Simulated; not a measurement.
# ThRhSi3 (ThSi3Rh-type): Hubbard U from linear response, part 2 of 4

Aim: compute U for the open shells of ThRhSi3 (ThSi3Rh-type) from the response of their occupations, under several protocols, and apply it.

DFT with U by linear response, scalar-relativistic, plane waves, PAW. Earlier steps stand in the parts before.

### Step 3. PBE, self-consistent, started from U = 0, 2×2×2 q-mesh, all-electron orthogonalised atomic projectors

Contents of input.yaml:

```yaml
crystal:
  lattice:
    - [-2.1394409334, 2.1394409334, 4.8357838428]
    - [2.1394409334, -2.1394409334, 4.8357838428]
    - [2.1394409334, 2.1394409334, -4.8357838428]
  atoms:
    - { symbol: Rh, position: [0.6553715874, 0.6553715874, 0.0] }
    - { symbol: Si, position: [0.4096997738, 0.4096997738, 0.0] }
    - { symbol: Si, position: [0.2642347497, 0.7642347497, 0.5] }
    - { symbol: Si, position: [0.7642347497, 0.2642347497, 0.5] }
    - { symbol: Th, position: [1.000459149, 1.000459149, 0.0] }
basis:
  ecutwfc: 420
  ecutrho_ratio: 4
kpoints:
  mp_grid: { grid: [8, 8, 8] }
hamiltonian:
  xc: pbe
  hubbard:
    sites: [{ species: Th, l: f, u_eff: self-consistent }]
    lr: { qmesh: [2, 2, 2], max_cycles: 8 }
scf:
  occupations: { method: gaussian, width: 0.05 }
output:
  forces: true
  stress: true
  eigenvalues: true
  populations: true
  hubbard: { sites: [{ species: Th, l: f }] }
  dos: { projected: true, de: 0.02 }
  write_density: true
  write_potential: true
  elf: true
  volumetric_format: npy
```

The run is started by

```sh
> dft run input.yaml --threads 8 --pin off --max-ram 12288MiB --backend cpu --events-out ev --progress --plain --runs-dir out
```

Log:

```text
Warning: output.stress: scf.convergence.dr2_threshold = 1e-7 eV (the SCF's general default) is looser than the 5e-10 eV advised for a printed stress (1e-10 eV for each atom of the cell: 5). What an SCF threshold leaves in a stress goes as its square root, and in the free energy as the threshold itself, and one threshold admits the most on a small cell: of the crystals measured, under no hybrid functional and no lock of the moments, on runs that ended without the residual-converged pass, on stresses that held no estimate of that error, the worst erred by over 100 MPa in a component at 1e-7 eV an atom and by under 5 at 1e-10. Set scf.convergence.dr2_threshold to 5e-10 eV or tighter. The threshold is an SCF's pass mark: one that does not reach it within its budget of iterations ends unconverged, or closes short of it on a stop that the run arms, and scf.convergence.dr2_threshold's page says what that costs each kind of run
Warning: RAYON_NUM_THREADS=8 ignored (pool sized by the plan → 8); use --threads N
Rh: projections on atomic orbitals take those of the free atom [Ar 3d10] 4s2 4p6 4d8 5s1, of charge +0.00 (hamiltonian.pseudopotentials.projection_atoms); the dataset's partial waves leave at most 8.9e-6 of an orbital's norm unspanned inside its sphere
Si: projections on atomic orbitals take those of the free atom [Ne] 3s2 3p2, of charge +0.00 (hamiltonian.pseudopotentials.projection_atoms); the dataset's partial waves leave at most 6.1e-8 of an orbital's norm unspanned inside its sphere
Th: projections on atomic orbitals take those of the free atom [Xe 4f14 5d10] 5f0 6s2 6p6 6d2 7s2, of charge +0.00 (hamiltonian.pseudopotentials.projection_atoms); the dataset's partial waves leave at most 9.8e-5 of an orbital's norm unspanned inside its sphere
Engine: dft, aarch64-unknown-linux-gnu
Pseudopotentials: kind: paw
Pseudopotential: Rh, paw, valence charge 17, recommended cutoff 420 eV (normal), Rh.paw
Pseudopotential: Si, paw, valence charge 4, recommended cutoff 420 eV (normal), Si.paw
Pseudopotential: Th, paw, valence charge 12, recommended cutoff 420 eV (normal), Th.paw
Functional definition: PBE
  parameter kappa = 0.804
  parameter beta = 0.06672455060314922
  exchange = pbe_x(kappa = kappa, mu = beta*pi^2/3)
  correlation = pbe_c(beta = beta)
davidson cushion auto → on  (block headroom 5 < Hubbard manifold empty extent 7; pin scf.eigensolver.cushion to override)
LR-U cycle 1: input U_eff = [0.000] eV
Crystal: 5 atoms, lattice volume = 88.538 Å³
Basis set: ecut = 420 eV, 1737 PW (Γ), exchange–correlation on 80×80×80 points (8 copies of the dense FFT grid, shifted against one another)
Bands: 26, of which v1, the nominal top of the filled ones, is band 21 counted from 1 (20 counted from 0)
Symmetry: 8 space group operations
Space group: I4mm (ITA 107), of the structure as read, at distance tolerance 4.5e-5 Å
k-points: 59 of 512 (time reversal used)
Non-local potential: Rh, projectors of the file, l = 0: 3, l = 1: 2, l = 2: 2, l = 3: 1
Non-local potential: Si, projectors of the file, l = 0: 2, l = 1: 2, l = 2: 2
Non-local potential: Th, projectors of the file, l = 0: 3, l = 1: 2, l = 2: 2, l = 3: 3
PAW form: soft (Blöchl's): semilocal exchange-correlation on the pseudo side does not see the compensation charge
PAW one-centre angular grid: Rh, 590 points (default); XC on 64 Gauss nodes
PAW one-centre angular grid: Si, 110 points (default); XC on 64 Gauss nodes
PAW one-centre angular grid: Th, 590 points (default); XC on 64 Gauss nodes
Initial density: superposition of atomic densities (chi_scale 0.1, normalization cell, long waves kept (reshape's long-wave potential 0.00 eV rms))
Initial wavefunctions: pseudopotential atomic-orbital guess
Functional: x = pbe(κ = 0.804, μ = 0.2195149727645171), c = pbe(β = 0.06672455060314922)
SCF iter   1: F=—  HF=-21553.785644 eV  |F-HF|=—  |Δ(HF+E_count)|=         —  Δρ=1.85e-1  dr2=5.68e1  ethr=1.00e-1  ⟨swp⟩=3.5  Hψ=5186  notcnv=0
preconditioner: auto → Kerker (q_TF=auto, 2.400 Å⁻¹)  [metal: Δε(μ)=0.007 eV  Ē_g=7.953 eV  σ=0.050 eV  W_gap=0.08  n_scr=14 (ndim 8)  ℏωp=22.0 eV  f_vac=0.000  D(μ)=4.59/eV (n_scr^D=36)]
SCF iter   2: F=—  HF=-21549.772016 eV  |F-HF|=—  |Δ(HF+E_count)|=    4.01e0  Δρ=9.80e-2  dr2=1.23e1  ethr=1.00e-1  ⟨swp⟩=4.0  Hψ=4285  notcnv=0
SCF iter   3: F=—  HF=-21548.140974 eV  |F-HF|=—  |Δ(HF+E_count)|=    1.63e0  Δρ=3.05e-2  dr2=1.36e0  ethr=3.01e-2  ⟨swp⟩=2.5  Hψ=3474  notcnv=0
SCF iter   4: F=—  HF=-21548.139109 eV  |F-HF|=—  |Δ(HF+E_count)|=   1.86e-3  Δρ=1.67e-2  dr2=4.37e-1  ethr=3.31e-3  ⟨swp⟩=4.4  Hψ=4583  notcnv=0
SCF iter   5: F=—  HF=-21548.098210 eV  |F-HF|=—  |Δ(HF+E_count)|=   4.09e-2  Δρ=7.95e-3  dr2=1.23e-1  ethr=1.07e-3  ⟨swp⟩=2.1  Hψ=3430  notcnv=0
SCF iter   6: F=—  HF=-21548.089107 eV  |F-HF|=—  |Δ(HF+E_count)|=   9.10e-3  Δρ=3.62e-3  dr2=2.80e-2  ethr=2.99e-4  ⟨swp⟩=2.5  Hψ=3477  notcnv=0
SCF iter   7: F=—  HF=-21548.087513 eV  |F-HF|=—  |Δ(HF+E_count)|=   1.59e-3  Δρ=1.33e-3  dr2=4.08e-3  ethr=6.83e-5  ⟨swp⟩=3.9  Hψ=3921  notcnv=0
SCF iter   8: F=—  HF=-21548.087404 eV  |F-HF|=—  |Δ(HF+E_count)|=   1.09e-4  Δρ=8.38e-4  dr2=1.54e-3  ethr=9.94e-6  ⟨swp⟩=3.7  Hψ=3416  notcnv=0
iter 9 solved again at ethr=4.84e-8 eV; its pass at ethr=3.75e-6 eV (dr2=1.98e-5 eV) is discarded
SCF iter   9: F=—  HF=-21548.087268 eV  |F-HF|=—  |Δ(HF+E_count)|=   1.36e-4  Δρ=1.30e-4  dr2=9.50e-6  ethr=4.84e-8  ⟨swp⟩=4.9  Hψ=8655  notcnv=0
eigensolver tolerance schedule: the retry pair's looser diagonalisation over-reported the residual by 1.09 of it (diagonalisation noise at 1.12 of the residual, at the tolerance the schedule requests for it); recorded, not acted on — ethr = c·dr2/N_el stays at c = 1.0e-1
[... 7 lines left out ...]
SCF 1 converged in 16 iterations: F = -21548.087266 eV  dr2 = 1.60e-12
NSCF: frozen V_eff on 59 k-points
NSCF: frozen V_eff on 300 k-points
DFPT response loops at q = (0, -0.5, 0) (fractional): preconditioner auto → Kerker (q_TF=auto, 2.400 Å⁻¹) (partly filled bands, converged f_vac=0.000); β = 1.00, the filter's whole step (`scf.mixing.beta` (0.50) is not read by the response loops under this deck's `scf.mixing.preconditioner`; to damp them name `kerker` or `kerker_dos`, under which they read `scf.mixing.beta`, and type it under 1.00, their step now; both keys bind the ground state too); Broyden in place of MSR1
NSCF: frozen V_eff on 190 k-points
DFPT response loops at q = (0, 0, -0.5) (fractional): mixed as the last ones told, above
NSCF: frozen V_eff on 59 k-points
DFPT response loops at q = (0, 0, 0) (fractional): mixed as the last ones told, above
NSCF: frozen V_eff on 118 k-points
DFPT response loops at q = (-0.5, -0.5, -0.5) (fractional): mixed as the last ones told, above
LR-U cycle 1: largest |computed − input| of the U and V asked for = 2.2761 eV
LR-U cycle 2: input U_eff = [2.276] eV
Initial density: handed on by an earlier stage of this run
Initial wavefunctions: pseudopotential atomic-orbital guess (no wavefunctions were taken with the density)
[... 2 lines left out ...]
preconditioner: auto → Kerker (q_TF=auto, 2.400 Å⁻¹)  [metal: Δε(μ)=0.012 eV  Ē_g=8.936 eV  σ=0.050 eV  W_gap=0.13  n_scr=14 (ndim 8)  ℏωp=22.0 eV  f_vac=0.000  D(μ)=2.33/eV (n_scr^D=14)]
[... 4 lines left out ...]
eigensolver tolerance schedule calibrated: the retry pair's looser diagonalisation under-reported the residual by θ = 0.26 (0.15/decade); ethr = c·dr2/N_el runs at the constant in force after the calibration composes with the one it found (an armed cap, an earlier calibration), c = 4.2e-2
[... 7 lines left out ...]
SCF 2 converged in 11 iterations: F = -21547.448481 eV  dr2 = 1.03e-12
NSCF: frozen V_eff on 59 k-points
NSCF: frozen V_eff on 300 k-points
DFPT response loops at q = (0, -0.5, 0) (fractional): mixed as the last ones told, above
NSCF: frozen V_eff on 190 k-points
DFPT response loops at q = (0, 0, -0.5) (fractional): mixed as the last ones told, above
NSCF: frozen V_eff on 59 k-points
DFPT response loops at q = (0, 0, 0) (fractional): mixed as the last ones told, above
NSCF: frozen V_eff on 118 k-points
DFPT response loops at q = (-0.5, -0.5, -0.5) (fractional): mixed as the last ones told, above
LR-U cycle 2: largest |computed − input| of the U and V asked for = 0.2926 eV
LR-U cycle 3: input U_eff = [1.983] eV
[... 2 lines left out ...]
preconditioner: auto → Kerker (q_TF=auto, 2.400 Å⁻¹)  [metal: Δε(μ)=0.014 eV  Ē_g=8.764 eV  σ=0.050 eV  W_gap=0.16  n_scr=14 (ndim 8)  ℏωp=22.0 eV  f_vac=0.000  D(μ)=2.66/eV (n_scr^D=14)]
[... 4 lines left out ...]
eigensolver tolerance schedule calibrated: the retry pair's looser diagonalisation under-reported the residual by θ = 0.25 (0.17/decade); ethr = c·dr2/N_el runs at the constant in force after the calibration composes with the one it found (an armed cap, an earlier calibration), c = 3.4e-2
[... 5 lines left out ...]
SCF 3 converged in 9 iterations: F = -21547.520161 eV  dr2 = 5.79e-12
NSCF: frozen V_eff on 59 k-points
NSCF: frozen V_eff on 300 k-points
DFPT response loops at q = (0, -0.5, 0) (fractional): mixed as the last ones told, above
NSCF: frozen V_eff on 190 k-points
DFPT response loops at q = (0, 0, -0.5) (fractional): mixed as the last ones told, above
NSCF: frozen V_eff on 59 k-points
DFPT response loops at q = (0, 0, 0) (fractional): mixed as the last ones told, above
NSCF: frozen V_eff on 118 k-points
DFPT response loops at q = (-0.5, -0.5, -0.5) (fractional): mixed as the last ones told, above
LR-U cycle 3: largest |computed − input| of the U and V asked for = 0.0401 eV
LR-U cycle 4: input U_eff = [2.024] eV
[... 2 lines left out ...]
preconditioner: auto → Kerker (q_TF=auto, 2.400 Å⁻¹)  [metal: Δε(μ)=0.014 eV  Ē_g=8.787 eV  σ=0.050 eV  W_gap=0.16  n_scr=14 (ndim 8)  ℏωp=22.0 eV  f_vac=0.000  D(μ)=2.64/eV (n_scr^D=14)]
[... 4 lines left out ...]
eigensolver tolerance schedule calibrated: the retry pair's looser diagonalisation under-reported the residual by θ = 0.21 (0.13/decade); ethr = c·dr2/N_el runs at the constant in force after the calibration composes with the one it found (an armed cap, an earlier calibration), c = 5.8e-2
[... 4 lines left out ...]
SCF 4 converged in 8 iterations: F = -21547.510152 eV  dr2 = 1.40e-12
NSCF: frozen V_eff on 59 k-points
NSCF: frozen V_eff on 300 k-points
DFPT response loops at q = (0, -0.5, 0) (fractional): mixed as the last ones told, above
NSCF: frozen V_eff on 190 k-points
DFPT response loops at q = (0, 0, -0.5) (fractional): mixed as the last ones told, above
NSCF: frozen V_eff on 59 k-points
DFPT response loops at q = (0, 0, 0) (fractional): mixed as the last ones told, above
NSCF: frozen V_eff on 118 k-points
DFPT response loops at q = (-0.5, -0.5, -0.5) (fractional): mixed as the last ones told, above
LR-U cycle 4: largest |computed − input| of the U and V asked for = 0.0055 eV
LR-U result after 4 cycle(s), on the 2×2×2 q mesh at shift [0, 0, 0]:
  orbit [4]: n₀ = 0.5181, χ₀ = -0.2396 eV⁻¹, χ = -0.1614 eV⁻¹, U = 2.018 eV (written back: yes)
  q = [0.0000, 0.0000, 0.0000], weight 0.1250: sites [4] shifted on 59 pairs of k-points with 26 bands, 5 passes, the loops' stops and last bands leave some 7.0e-5 eV⁻¹ in χ
  q = [0.0000, 0.0000, -0.5000], weight 0.2500: sites [4] shifted on 95 pairs of k-points with 26 bands, 6 passes, the loops' stops and last bands leave some 6.6e-5 eV⁻¹ in χ
  q = [0.0000, -0.5000, 0.0000], weight 0.5000: sites [4] shifted on 150 pairs of k-points with 26 bands, 5 passes, the loops' stops and last bands leave some 7.1e-5 eV⁻¹ in χ
  q = [-0.5000, -0.5000, -0.5000], weight 0.1250: sites [4] shifted on 59 pairs of k-points with 26 bands, 5 passes, the loops' stops and last bands leave some 1.1e-4 eV⁻¹ in χ
SCF iter   1: F=—  HF=-21552.936576 eV  |F-HF|=—  |Δ(HF+E_count)|=         —  Δρ=1.75e-1  dr2=4.84e1  ethr=3.10e-3  ⟨swp⟩=5.4  Hψ=6637  notcnv=0
preconditioner: auto → Kerker (q_TF=auto, 2.400 Å⁻¹)  [metal: Δε(μ)=0.004 eV  Ē_g=8.519 eV  σ=0.050 eV  W_gap=0.05  n_scr=14 (ndim 8)  ℏωp=22.0 eV  f_vac=0.000  D(μ)=3.84/eV (n_scr^D=32)]
SCF iter   2: F=—  HF=-21548.882366 eV  |F-HF|=—  |Δ(HF+E_count)|=    4.05e0  Δρ=8.99e-2  dr2=1.00e1  ethr=3.10e-3  ⟨swp⟩=4.5  Hψ=4740  notcnv=0  defer=57
SCF iter   3: F=—  HF=-21547.587296 eV  |F-HF|=—  |Δ(HF+E_count)|=    1.30e0  Δρ=2.35e-2  dr2=6.67e-1  ethr=3.10e-3  ⟨swp⟩=3.1  Hψ=3619  notcnv=0  defer=74
SCF iter   4: F=—  HF=-21547.537430 eV  |F-HF|=—  |Δ(HF+E_count)|=   4.99e-2  Δρ=1.07e-2  dr2=1.88e-1  ethr=1.63e-3  ⟨swp⟩=3.4  Hψ=2994  notcnv=0  defer=72
SCF iter   5: F=—  HF=-21547.516760 eV  |F-HF|=—  |Δ(HF+E_count)|=   2.07e-2  Δρ=4.81e-3  dr2=4.41e-2  ethr=4.58e-4  ⟨swp⟩=2.1  Hψ=1887  notcnv=0  defer=71
SCF iter   6: F=—  HF=-21547.512005 eV  |F-HF|=—  |Δ(HF+E_count)|=   4.75e-3  Δρ=1.38e-3  dr2=4.26e-3  ethr=1.08e-4  ⟨swp⟩=2.1  Hψ=1911  notcnv=0  defer=71
SCF iter   7: F=—  HF=-21547.511545 eV  |F-HF|=—  |Δ(HF+E_count)|=   4.60e-4  Δρ=2.85e-4  dr2=2.05e-4  ethr=1.04e-5  ⟨swp⟩=2.1  Hψ=1845  notcnv=0  defer=71
SCF iter   8: F=—  HF=-21547.511521 eV  |F-HF|=—  |Δ(HF+E_count)|=   2.39e-5  Δρ=1.16e-4  dr2=3.00e-5  ethr=5.00e-7  ⟨swp⟩=1.7  Hψ=1700  notcnv=0  defer=71
SCF iter   9: F=—  HF=-21547.511520 eV  |F-HF|=—  |Δ(HF+E_count)|=   1.05e-6  Δρ=2.62e-5  dr2=1.77e-6  ethr=7.31e-8  ⟨swp⟩=2.3  Hψ=1880  notcnv=0  defer=72
SCF iter  10: F=-21547.511520 eV  HF=-21547.511520 eV  |F-HF|=1.23e-8  |Δ(HF+E_count)|=   2.32e-7  Δρ=3.64e-6  dr2=1.60e-8  ethr=2.44e-10  ⟨swp⟩=15.8  Hψ=13228  notcnv=0
SCF 5 converged in 10 iterations: F = -21547.511520 eV  dr2 = 1.60e-8
SCF converged after 10 iterations
Free energy (F): -21547.511520 eV
Harris-Foulkes:  -21547.511520 eV  (|F-HF|=1.23e-8)
Internal energy: -21547.508217 eV  (E = F + TS)
E sigma→0 (E₀):  -21547.509868 eV
Entropy (-TS):   -0.003303 eV (-0.661 meV/atom)
Fermi energy:    14.607999 eV
--- Per-component energies (eV) ---
  E_band       = -142.284222
  E_kinetic    = 927.046665
  E_local      = -3050.304932  (includes V_loc(G=0)·N_el)
  E_nonlocal   = 585.251515
  E_hartree    = 1160.997149
  E_xc         = -781.625302
  E_vxc        = -603.470517  (∫ρ·V_xc dr)
  E_hubbard    = 0.502150  (on-site DFT+U / exact-exchange correction)
  E_vhub       = 0.481115  (the Hubbard potential's part of the band-sum identity)
  E_paw        = -17172.078841  (= ΣΔE_a)
  E_vpaw       = -323.290281  (= ΣTr[D̂ρ^β])
  E_aug_tail   = 0.000925  (compensation charges beyond the density's cutoff)
  E_ewald      = -3217.297545
  E_smearing   = -0.003303  (= −TS)
  E_closure    = 0.000000  (closes the sum)
  Σ components = -21547.511520   (vs F -21547.511520, Δ=0.00e0)
--- Forces (eV/Å), atoms counted from 1 ---
  atom   1  Rh     0.00000000     0.00000000    -0.01997630
  atom   2  Si    -0.00000000    -0.00000000    -0.05365194
  atom   3  Si    -0.00000000    -0.00000000     0.00468122
  atom   4  Si     0.00000000     0.00000000     0.00468122
  atom   5  Th     0.00000000    -0.00000000     0.06431092
  max |Σ_I F_I| component: 4.51e-5 eV/Å
--- Stress (GPa, compression-positive) ---
        0.879243       0.000000      -0.000000
        0.000000       0.879243       0.000000
       -0.000000       0.000000       0.878922
  P = ⅓ Tr σ = 0.8791 GPa (8.791 kbar)
--- Band table (eV; the first three rows and the last of 59) ---
  k-point 0: bands = ["-64.3246", "-32.2757", "-32.2544", "-32.2544", "-25.5715", "-3.6306", "-3.3837", "-3.3837", "2.5072", "7.8442", "7.9298", "9.1861", "9.1861", "10.6099", "10.6104", "11.2686", "11.7121", "12.4813", "12.4813", "14.2973", "14.2973", "15.2793", "15.5339", "16.2804", "16.7884", "16.7884"]
  k-point 1: bands = ["-64.3246", "-32.2756", "-32.2548", "-32.2547", "-25.5690", "-3.6200", "-3.4490", "-3.4280", "2.8179", "7.3218", "7.7960", "8.9430", "9.4825", "10.9401", "11.2064", "11.2610", "11.5253", "12.5923", "12.6368", "13.0820", "13.9919", "15.4683", "15.9727", "16.5400", "16.6498", "16.6879"]
  k-point 2: bands = ["-64.3246", "-32.2753", "-32.2555", "-32.2555", "-25.5630", "-3.6124", "-3.5593", "-3.5322", "3.6104", "6.4991", "7.4405", "9.0959", "9.9982", "10.3584", "10.7599", "11.3950", "11.9262", "12.1548", "12.6137", "13.1027", "14.5386", "15.7795", "16.4636", "16.4723", "16.5997", "16.6173"]
  k-point 58: bands = ["-64.3250", "-32.2758", "-32.2544", "-32.2544", "-25.5704", "-3.7798", "-3.3906", "-3.3906", "3.5789", "6.3575", "7.5080", "9.7028", "9.7028", "9.7621", "11.3591", "11.7276", "11.7276", "11.8576", "13.6962", "14.6776", "14.6776", "15.5251", "15.6696", "15.9866", "16.5203", "16.7601"]
Occupation matrices written to <dir>
--- Löwdin populations: 5 sites ---
  site symbol       q [e]
     0     Rh     16.8430
     1     Si      4.0353
     2     Si      3.9605
     3     Si      3.9605
     4     Th     11.8667
  spilling = 0.008145 (of n_electrons = 41.000000)
--- Occupation matrices: 1 shell (run DFT+U table (all-electron-ortho-atomic); ε = 1.55e-4) ---
  Th4 f_5F: site group C4v (4mm)
  Th4 f_5F -      Tr n = 0.2592  λ = 0.020 0.020 0.041 0.043 0.043 0.044 0.047  [2× xz2 0.43 E(1.00) | z(x2-y2) 1.00 B1(1.00) | 2× x(x2-3y2) 0.43 E(1.00) | z3 1.00 A1(1.00) | xyz 1.00 B2(1.00)]
  Tr n, λ and their labels are of the run-group-symmetrised matrices; stabiliser: 16 of 16 elements of G0×{1,Θ} (closed), max defect 1.6e-16 at τ = 3.3e-5
```

Wall time 2 min (8 threads of Arm Neoverse V2, shared host); peak memory 1.2 GiB.

Result: volume 17.708 Å³/atom, pressure 0.88 GPa, no gap.

U = χ0⁻¹ − χ⁻¹ is taken from the full response matrices; their on-site elements and the result:

| shell on atoms | occupation in the state that responds | χ0 (1/eV) | χ (1/eV) | U (eV) |
| --- | --- | --- | --- | --- |
| Th 5 | 0.52 | -0.24 | -0.161 | 2.02 |

It took 4 cycles of U.

States per cell in windows of 1 eV (zero at the Fermi level), total and by projection:

| from | to | total | Rh 4d | Si 3p | Th 6d | Si 3s | Th 5f |
| --- | --- | --- | --- | --- | --- | --- | --- |
| -7 | -6 | 0.86 | 0.14 | 0.18 | 0.08 | 0.40 | 0.02 |
| -6 | -5 | 2.19 | 0.66 | 1.08 | 0.16 | 0.08 | 0.02 |
| -5 | -4 | 3.81 | 1.85 | 1.35 | 0.31 | 0.08 | 0.03 |
| -4 | -3 | 4.71 | 2.75 | 1.13 | 0.44 | 0.14 | 0.05 |
| -3 | -2 | 3.81 | 1.57 | 1.30 | 0.53 | 0.13 | 0.08 |
| -2 | -1 | 2.59 | 0.68 | 0.94 | 0.54 | 0.16 | 0.11 |
| -1 | 0 | 1.76 | 0.34 | 0.65 | 0.35 | 0.13 | 0.16 |
| 0 | 1 | 1.97 | 0.21 | 0.54 | 0.53 | 0.14 | 0.34 |

Below -7 eV the file holds 3.5 more states, down to its end at -10 eV.

The projection uses the shells of the potentials' files: it has no valence p orbitals on Rh, so such weight is missing from the shares.

(Continued in part 3 of 4.)
